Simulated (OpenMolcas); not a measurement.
# CH3I (methyl iodide): B3LYP/def2-TZVP (core potential)

What is the vertical ionisation energy of CH3I (methyl iodide) at B3LYP/def2-TZVP (core potential)? 

The calculation is run with OpenMolcas 26.06.

**The experiment to reproduce.**

From NIST CCCBDB, for the gas: dipole moment 1.62 D.

The results are compared with them further down.

## (1) The system as given

CH3I: 5 atoms, total charge 0, spin state singlet. SMILES: `CI`. The shape is that of a PBE0-D4/def2-TZVP optimisation.

Bond lengths: C1–I2 2.129 Å, C1–H3 1.086 Å, C1–H4 1.086 Å, C1–H5 1.086 Å. Angles: I2–C1–H3 107.7°, I2–C1–H4 107.7°, I2–C1–H5 107.7°, H3–C1–H4 111.2°, H3–C1–H5 111.2°, H4–C1–H5 111.2°.

## (2) Energy and forces at B3LYP/def2-TZVP (core potential)

Contents of mol.xyz:

```xyz
5

C     -0.044100    -0.162730     0.153180
I      0.368060     1.358130    -1.278460
H      0.760650    -0.889590     0.103440
H     -0.088230     0.307420     1.130650
H     -0.996380    -0.613220    -0.108810
```

Contents of job.input:

```
&gateway
baslib=$CurrDir
coord=mol.xyz
basis=def2-TZVP
group=NoSym
&seward
gridinput
Grid=UltraFine
End of Grid
&scf
ksdft=B3LYP
prorbitals=1 1
&alaska
```

The basis set def2-TZVP is read from a file made from the Basis Set Exchange's data (not shown).

Command:

```
export MOLCAS_MEM=1860
pymolcas job.input > job.log
```

The log of the run:

```text
--- Start Module: gateway ---
[...]
--- Stop Module: gateway /rc=_RC_ALL_IS_WELL_ ---
[...]
      Basis functions           99
[...]
--- Start Module: scf ---
[...]
       Convergence after  12 Iterations
[...]
::    Total KS-DFT energy                            -337.7334610131
[...]
      Total spin, S                                     0.0000000000
[...]
      Total electronic charge=   34.000000
      Total            charge=   -0.000000
[...]
      Dipole Moment (debye):
      Origin of the operator (angstrom)=    0.3231    1.1921   -1.1222
                   X= -3.2846E-01               Y= -1.2120E+00               Z=  1.1409E+00           Total=  1.6966E+00
      Quadrupole Moment (debye*angstrom):
[...]
--- Stop Module: scf /rc=_RC_ALL_IS_WELL_ ---
[...]
--- Start Module: alaska ---
[...]
 *              Molecular gradients               *
 **************************************************
  Irreducible representation: a
 ------------------------------------------------------------------------------------------
                              X                       Y                       Z
 ------------------------------------------------------------------------------------------
  C1                1.40393667920868E-03    5.17782699610692E-03   -4.88129140157056E-03
  I2               -1.51764033407487E-03   -5.59778991839188E-03    5.26861148466296E-03
  H3                8.48929981193791E-04   -3.19420385304525E-04   -3.84067883777289E-04
  H4                5.58942376486793E-05    8.00355761048976E-04    5.79023263350464E-04
  H5               -7.91120563998327E-04   -6.09724533968681E-05   -5.82275462650217E-04
 ------------------------------------------------------------------------------------------
--- Stop Module: alaska /rc=_RC_ALL_IS_WELL_ ---
[...]
```

Wall time 24 s (1 thread of Arm Neoverse V2, shared host); peak memory 0.55 GiB.

## (3) The doublet cation

mol.xyz is that of step 2.

Contents of job.input:

```
* CH3I Kohn-Sham DFT

&GATEWAY
 BasLib
 $CurrDir
 Coord
 mol.xyz
 Basis
 def2-TZVP
 Group
 NoSym

&SEWARD
 GridInput
 Grid=UltraFine
 End of Grid

&SCF
 UHF
 Charge
 1
 Spin
 2
 KSDFT
 B3LYP
 PrOrbitals
 1 1

&ALASKA
```

The basis set def2-TZVP is read from a file made from the Basis Set Exchange's data (not shown).

Command:

```
export MOLCAS_MEM=1860
pymolcas job.input > job.log
```

The log of the run:

```text
--- Start Module: gateway ---
[...]
--- Stop Module: gateway /rc=_RC_ALL_IS_WELL_ ---
[...]
      Basis functions           99
[...]
--- Start Module: scf ---
[...]
       Convergence after  19 Iterations
[...]
::    Total KS-DFT energy                            -337.3755466175
[...]
      Total spin, S                                     0.5013581353
[...]
      Total electronic charge=   33.000000
      Total            charge=    1.000000
[...]
      Dipole Moment (debye):
      Origin of the operator (angstrom)=    0.3231    1.1921   -1.1222
                   X= -5.2516E-01               Y= -1.9055E+00               Z=  1.8365E+00           Total=  2.6981E+00
      Center of Charge (angstrom)
[...]
--- Stop Module: scf /rc=_RC_ALL_IS_WELL_ ---
[...]
--- Start Module: alaska ---
[...]
 *              Molecular gradients               *
 **************************************************
  Irreducible representation: a
 ------------------------------------------------------------------------------------------
                              X                       Y                       Z
 ------------------------------------------------------------------------------------------
  C1                8.23033786087723E-04    1.40900522337155E-02    1.37126780109309E-03
  I2               -1.30651221603273E-04   -2.01804001570416E-03   -1.28567339846342E-04
  H3               -3.45215415966571E-03   -2.43750368856110E-03    2.75336745068910E-04
  H4               -2.63016066180177E-04   -6.11696094546033E-03   -2.53843105120399E-03
  H5                3.02278766136910E-03   -3.51754758397593E-03    1.02039384487701E-03
 ------------------------------------------------------------------------------------------
--- Stop Module: alaska /rc=_RC_ALL_IS_WELL_ ---
[...]
```

Run time: 47 s. Hardware: 1 thread of Arm Neoverse V2, shared host; peak memory 0.55 GiB.

## (4) Results

Level: B3LYP/def2-TZVP (core potential).

| quantity | value |
| --- | --- |
| singlet CH3I: total energy | -337.73346 Eh |
| singlet CH3I: dipole moment | 1.70 D |
| singlet CH3I: HOMO energy | -7.05 eV |
| singlet CH3I: LUMO energy | -1.03 eV |
| singlet CH3I: HOMO–LUMO gap | 6.03 eV |
| singlet CH3I: largest force on an atom | 0.403 eV/Å |
| doublet cation: total energy | -337.37555 Eh |
| doublet cation: HOMO energy (highest over α and β) | -14.18 eV |
| doublet cation: LUMO energy (lowest over α and β) | -12.44 eV |
| doublet cation: ⟨S²⟩ | 0.753 |
| doublet cation: largest force on an atom | 0.729 eV/Å |
| vertical ionisation energy (to the doublet cation) | 9.739 eV |

What this shows: The vertical ionisation energy comes to 9.74 eV (225 kcal/mol). The largest force (singlet CH3I) is 0.40 eV/Å: the shape isn't a stationary point for this species at this level. The negative HOMO energy of the first species, 7.05 eV, lies 2.69 eV below that difference. Mulliken charges (singlet CH3I) run from -0.39 on C1 to +0.15 on H3; they depend strongly on the basis. At B3LYP/def2-TZVP: The measured dipole moment is 1.62 D (NIST CCCBDB); the computed value is 0.08 D (5 %) too high. Mulliken charges (doublet cation) run from -0.36 on C1 to +0.72 on I2; they depend strongly on the basis.
